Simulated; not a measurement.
## CrAuS2: single point with PBE

Crystal: CrAuS2.

```
CELL_PARAMETERS angstrom
1.77062 1.02227 7.10803
-1.77062 1.02227 7.10803
0.00000 -2.04454 7.10803
ATOMIC_POSITIONS crystal
Au 0.00000 0.00000 0.00000
Cr 0.50000 0.50000 0.50000
S 0.10768 0.10768 0.10768
S 0.89232 0.89232 0.89232
```

The cell comes from a database or a generator and needn't be the stable form of this composition.

```json
{
  "Program": "unnamed code",
  "Task": "single point",
  "Functional": "PBE",
  "Potentials or basis": "built-in PAW",
  "Cutoff": "420 eV (not typed: the program's choice for these potentials)",
  "k mesh": "9 × 9 × 9",
  "Occupations": "gaussian, width 0.021 eV",
  "Spin": "collinear spin, ferromagnetic start",
  "Starting moments": "[0.0, 3.0, 0.0, 0.0] μB"
}
```

| Item | Value |
| --- | --- |
| Pressure | 0.8 GPa |
| Largest force | 0.253 eV/Å |
| Band gap on the k mesh | 0.64 eV, indirect (least direct gap 1.21 eV) |
| Net moment | 3.00 μB per cell |
| Absolute moment | 3.26 μB per cell |
| Site moments | Au -0.00; Cr +2.66; S -0.04 μB |

Forces on the atoms (eV/Å):
```
Au   0.000  0.000  0.000
Cr   0.000  0.000  0.000
S    0.000  0.000  0.253
S    0.000  0.000 -0.253
```

Stress tensor (GPa, compression positive):
```
0.33 0.00 0.00
0.00 0.33 0.00
0.00 0.00 1.66
```

Levels at points of the mesh, in eV from the valence-band top:
Spin up:
```csv
k point,band 21,band 22,band 23,band 24,band 25,band 26,band 27,band 28
"(0.00, 0.00, 0.00)",-1.32,-1.32,-0.77,-0.77,2.69,2.69,2.94,5.05
```
Spin down:
```csv
k point,band 18,band 19,band 20,band 21,band 22,band 23,band 24,band 25
"(0.00, 0.00, 0.00)",-2.29,-2.10,-0.79,-0.79,0.64,1.31,1.31,3.80
```

Run time: 9.7 s on 2 threads of Intel(R) Xeon(R) Platinum 8488C (Sapphire Rapids), with other jobs on the host, peak memory 0.64 GiB.

Caveat: odd divisions of the mesh miss points on the zone boundary, where band edges often lie, so the gap on the mesh can be too wide; spin-orbit coupling is left out, which moves the levels of the heavy elements; a cell with one magnetic atom can't hold antiferromagnetic order, which such compounds often take. Expect the measured gap to be larger: semilocal functionals such as PBE lack the derivative discontinuity.
